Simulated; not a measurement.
**RbTe: the cell at several levels of theory**

How does the equilibrium cell of RbTe (database structure) depend on the functional? It is relaxed with PBE and r2SCAN.

Code: an electronic-structure code. PAW datasets, plane waves, zero pressure. (Simulation; spin polarisation is off.)

## 1. The cell

The symmetry is Pbam (No. 55, orthorhombic); conventional cell a = 5.883 Å, b = 11.191 Å, c = 4.897 Å, 40.30 Å³ an atom. Rb has 3 Rb at 3.62–3.92 Å and 8 Te at 3.70–3.99 Å; Te has 1 Te at 2.84 Å and 8 Rb at 3.70–3.99 Å.

As a file:

```
CELL_PARAMETERS angstrom
5.88326 0.00000 0.00000
0.00000 11.19079 0.00000
0.00000 0.00000 4.89739
ATOMIC_POSITIONS crystal
Rb 0.67151 0.86596 0.50000
Rb 0.32849 0.13404 0.50000
Rb 0.17151 0.63404 0.50000
Rb 0.82849 0.36596 0.50000
Te 0.14027 0.89686 0.00000
Te 0.85973 0.10314 0.00000
Te 0.64027 0.60314 0.00000
Te 0.35973 0.39686 0.00000
```

## 2. PBE: cell and atoms

Input file input.yaml:

```yaml
crystal:
  lattice:
    - [5.88326355, 0.0, 0.0]
    - [0.0, 11.19079497, 0.0]
    - [0.0, 0.0, 4.89739134]
  atoms:
    - { symbol: Rb, position: [0.6715056, 0.86596194, 0.5] }
    - { symbol: Rb, position: [0.3284944, 0.13403806, 0.5] }
    - { symbol: Rb, position: [0.1715056, 0.63403806, 0.5] }
    - { symbol: Rb, position: [0.8284944, 0.36596194, 0.5] }
    - { symbol: Te, position: [0.14027223, 0.89685779, 0.0] }
    - { symbol: Te, position: [0.85972777, 0.10314221, 0.0] }
    - { symbol: Te, position: [0.64027223, 0.60314221, 0.0] }
    - { symbol: Te, position: [0.35972777, 0.39685779, 0.0] }
kpoints:
  mp_grid: { grid: [4, 2, 6] }
hamiltonian:
  xc: pbe
scf:
  occupations: { method: fermi_dirac, width: 0.02 }
relax:
  f_tol: 0.005
  cell: {}
```

On the command line:

```console
$ dft run input.yaml --threads 4 --pin off --max-ram 5529MiB --backend cpu --events-out ev --progress --plain --runs-dir out
```

Output, cut to the lines that bear on the results:

```text
Warning: RAYON_NUM_THREADS=4 ignored (pool sized by the plan → 4); use --threads N
[...]
Pseudopotentials: kind: paw
Pseudopotential: Rb, paw, valence charge 9, recommended cutoff 420 eV (normal), Rb.paw
Pseudopotential: Te, paw, valence charge 16, recommended cutoff 420 eV (normal), Te.paw
Functional definition: PBE
[...]
Crystal: 8 atoms, lattice volume = 322.436 Å³
Basis set: ecut = 420 eV, 6295 PW (Γ), exchange–correlation on 80×150×72 points (8 copies of the dense FFT grid, shifted against one another)
Bands: 60, of which v1, the nominal top of the filled ones, is band 50 counted from 1 (49 counted from 0)
Symmetry: 8 space group operations
Space group: Pbam (ITA 55), of the structure as read, at distance tolerance 6.9e-5 Å
k-points: 24 of 48
[...]
SCF iter   1: F=—  HF=-40995.802677 eV  |F-HF|=—  |Δ(HF+E_count)|=         —  Δρ=8.66e-4  dr2=2.12e-3  ethr=1.77e-3  ⟨swp⟩=10.3  Hψ=6288  notcnv=0  defer=3
[...]
relax step   1: F+E_penalty+E_count = -40995.80189291 eV  Δ(F+E_penalty+E_count) = +0.000e0 eV  max|allowed force component| = 7.979e-2 eV/Å  Δτ_max = 0.0000 Å  P = +0.492 GPa  Ω = 322.436 Å³  (7 SCF iters, dr2 threshold 1.00e-7 eV, accepted)
[...]
  atom   3  Rb    -0.00021034    -0.00167682     0.00000000
  atom   4  Rb     0.00021034     0.00167682    -0.00000000
  atom   5  Te     0.00100960    -0.00022985    -0.00000000
  atom   6  Te    -0.00100960     0.00022985     0.00000000
  atom   7  Te     0.00100960     0.00022985    -0.00000000
  atom   8  Te    -0.00100960    -0.00022985     0.00000000
[...]
--- Stress (GPa, compression-positive) ---
        0.000632      -0.000000       0.000000
       -0.000000       0.002857      -0.000000
        0.000000      -0.000000      -0.007022
  P = ⅓ Tr σ = -0.0012 GPa (-0.012 kbar)
--- Relaxed structure (7 steps of the walk, 6 accepted, 1 SCFs on fresh bases) ---
  F+E_penalty+E_count = -40995.81777285 eV   max|allowed force component| = 1.677e-3 eV/Å   (the final SCF, on the basis selected at the relaxed cell)
  cell:  # Å, volume = 333.2899 Å³
    - [5.97560044650645, 1.4871448846199817e-33, -6.609534110827245e-33]
    - [2.8287587922976055e-33, 11.279535051908441, 1.0976173438863105e-33]
    - [-6.052154609014275e-33, 4.803467214789496e-34, 4.944807153110456]
  atoms:
    - { symbol: Rb, position: [0.6786713211251327, 0.8660935085551162, 0.5] }
    - { symbol: Rb, position: [0.32132867887486743, 0.1339064914448836, 0.5] }
    - { symbol: Rb, position: [0.17867132112513262, 0.6339064914448834, 0.5] }
    - { symbol: Rb, position: [0.8213286788748674, 0.3660935085551163, 0.5] }
    - { symbol: Te, position: [0.14117668819572826, 0.8977433774343062, 1.5943327868110532e-34] }
    - { symbol: Te, position: [0.8588233118042717, 0.1022566225656936, 8.815560155165639e-35] }
    - { symbol: Te, position: [0.6411766881957283, 0.6022566225656935, -1.0355813966502321e-34] }
    - { symbol: Te, position: [0.3588233118042718, 0.3977433774343064, -1.527152461731931e-34] }
```

Run time: 43 s. Hardware: 4 threads of Arm Neoverse V2, shared host; peak memory 0.96 GiB.

The path of the relaxation:

| step | energy change (meV/atom) | largest force (eV/Å) | pressure (GPa) | volume (Å³/atom) |
| --- | --- | --- | --- | --- |
| 1 | 0.0 | 0.0798 | 0.49 | 40.305 |
| 2 | -1.3 | 0.0170 | 0.21 | 40.860 |
| 3 | -1.8 | 0.0107 | 0.01 | 41.488 |
| 4* | -1.6 | 0.0210 | 0.00 | 41.700 |
| 5 | -1.9 | 0.0056 | 0.00 | 41.648 |
| 6 | -1.9 | 0.0070 | -0.01 | 41.661 |
| 7 | -1.9 | 0.0017 | 0.00 | 41.661 |
| 8 | -2.0 | 0.0017 | 0.00 | 41.661 |

A star marks a trial step that the optimiser took back.

Step 8 solves the same cell on a plane-wave basis chosen anew, so the energy can jump there without a move.

The table lists every geometry solved, with passes on a fresh basis, whose energies don't compare exactly with the rows above.

```
                       before   after   change
                a (Å)   5.883   5.976  +1.57 %
                b (Å)  11.191  11.280  +0.79 %
                c (Å)   4.897   4.945  +0.97 %
     volume (Å³/atom)  40.305  41.661  +3.37 %
shortest distance (Å)   2.838   2.858  +0.71 %
          space group    Pbam    Pbam     same
```

## 3. Relaxation with r2SCAN

The cell of step 2 is the starting point.

Input file input.yaml:

```yaml
crystal:
  lattice:
    - [5.9756004465, 0.0, 0.0]
    - [0.0, 11.2795350519, 0.0]
    - [0.0, 0.0, 4.9448071531]
  atoms:
    - { symbol: Rb, position: [0.6786713211, 0.8660935086, 0.5] }
    - { symbol: Rb, position: [0.3213286789, 0.1339064914, 0.5] }
    - { symbol: Rb, position: [0.1786713211, 0.6339064914, 0.5] }
    - { symbol: Rb, position: [0.8213286789, 0.3660935086, 0.5] }
    - { symbol: Te, position: [0.1411766882, 0.8977433774, 0.0] }
    - { symbol: Te, position: [0.8588233118, 0.1022566226, 0.0] }
    - { symbol: Te, position: [0.6411766882, 0.6022566226, 0.0] }
    - { symbol: Te, position: [0.3588233118, 0.3977433774, 0.0] }
kpoints:
  mp_grid: { grid: [4, 2, 6] }
hamiltonian:
  xc: r2scan
scf:
  occupations: { method: fermi_dirac, width: 0.02 }
relax:
  f_tol: 0.005
  cell: {}
```

On the command line:

```console
$ dft run input.yaml --threads 4 --pin off --max-ram 5529MiB --backend cpu --events-out ev --progress --plain --runs-dir out
```

Output, cut to the lines that bear on the results:

```text
Warning: RAYON_NUM_THREADS=4 ignored (pool sized by the plan → 4); use --threads N
[...]
[... 1 set-up line as earlier in the session ...]
Pseudopotential: Rb, paw, valence charge 9, recommended cutoff 500 eV (meta_gga), Rb.paw
Pseudopotential: Te, paw, valence charge 16, recommended cutoff 500 eV (meta_gga), Te.paw
Functional definition: r2SCAN
[...]
Crystal: 8 atoms, lattice volume = 333.290 Å³
Basis set: ecut = 500 eV, 8431 PW (Γ), exchange–correlation on 180×360×160 points (64 copies of the dense FFT grid, shifted against one another)
Bands: 60, of which v1, the nominal top of the filled ones, is band 50 counted from 1 (49 counted from 0)
[... 2 set-up lines as earlier in the session ...]
k-points: 24 of 48
[...]
        0.000000       0.000000      -0.001791
  P = ⅓ Tr σ = 0.0003 GPa (0.003 kbar)
--- Relaxed structure (6 steps of the walk, 5 accepted, 1 SCFs on fresh bases) ---
  F+E_penalty+E_count = -41099.46796888 eV   max|allowed force component| = 3.156e-3 eV/Å   (the final SCF, on the basis selected at the relaxed cell)
  cell:  # Å, volume = 322.2163 Å³
    - [5.890268442604032, 0.0, 0.0]
    - [0.0, 11.189616998733028, 0.0]
    - [0.0, 0.0, 4.888742148564619]
  atoms:
    - { symbol: Rb, position: [0.6714998607708583, 0.8656139132009735, 0.5] }
    - { symbol: Rb, position: [0.32850013922914156, 0.13438608679902636, 0.5] }
    - { symbol: Rb, position: [0.1714998607708585, 0.6343860867990264, 0.5] }
    - { symbol: Rb, position: [0.8285001392291419, 0.36561391320097364, 0.5] }
    - { symbol: Te, position: [0.14137885254384724, 0.8976977603062538, 0.0] }
    - { symbol: Te, position: [0.8586211474561529, 0.10230223969374606, 0.0] }
    - { symbol: Te, position: [0.6413788525438472, 0.6023022396937461, 0.0] }
    - { symbol: Te, position: [0.35862114745615287, 0.39769776030625387, 0.0] }
```

It took 90 s on 4 threads of Arm Neoverse V2, shared host; peak memory 1.7 GiB.

Step by step:

| step | energy change (meV/atom) | largest force (eV/Å) | pressure (GPa) | volume (Å³/atom) |
| --- | --- | --- | --- | --- |
| 1 | 0.0 | 0.1164 | -0.53 | 41.661 |
| 2 | -1.8 | 0.0225 | -0.24 | 41.061 |
| 3 | -2.5 | 0.0177 | 0.01 | 40.356 |
| 4* | -2.5 | 0.0156 | 0.00 | 40.297 |
| 5 | -2.6 | 0.0038 | 0.00 | 40.299 |
| 6 | -2.6 | 0.0032 | 0.00 | 40.277 |
| 7 | -2.5 | 0.0032 | 0.00 | 40.277 |

A star marks a trial step that the optimiser took back.

Step 7 solves the same cell on a plane-wave basis chosen anew, so the energy can jump there without a move.

The table lists every geometry solved, with passes on a fresh basis, whose energies don't compare exactly with the rows above.

```
                       before   after   change
                a (Å)   5.976   5.890  -1.43 %
                b (Å)  11.280  11.190  -0.80 %
                c (Å)   4.945   4.889  -1.13 %
     volume (Å³/atom)  41.661  40.277  -3.32 %
shortest distance (Å)   2.858   2.831  -0.94 %
          space group    Pbam    Pbam     same
```

## 4. The cells side by side

| level | a (Å) | b (Å) | c (Å) | volume (Å³/atom) | space group | SCF geometries |
| --- | --- | --- | --- | --- | --- | --- |
| PBE | 5.976 | 11.280 | 4.945 | 41.661 | Pbam | 8 |
| r2SCAN | 5.890 | 11.190 | 4.889 | 40.277 | Pbam | 7 |

**Reading.** From the start to the first minimum the volume moved by +3.4 %. The volume runs from r2SCAN (least) to PBE (most), a spread of 3.4 %, or 1.1 % in length if all axes shared it alike.
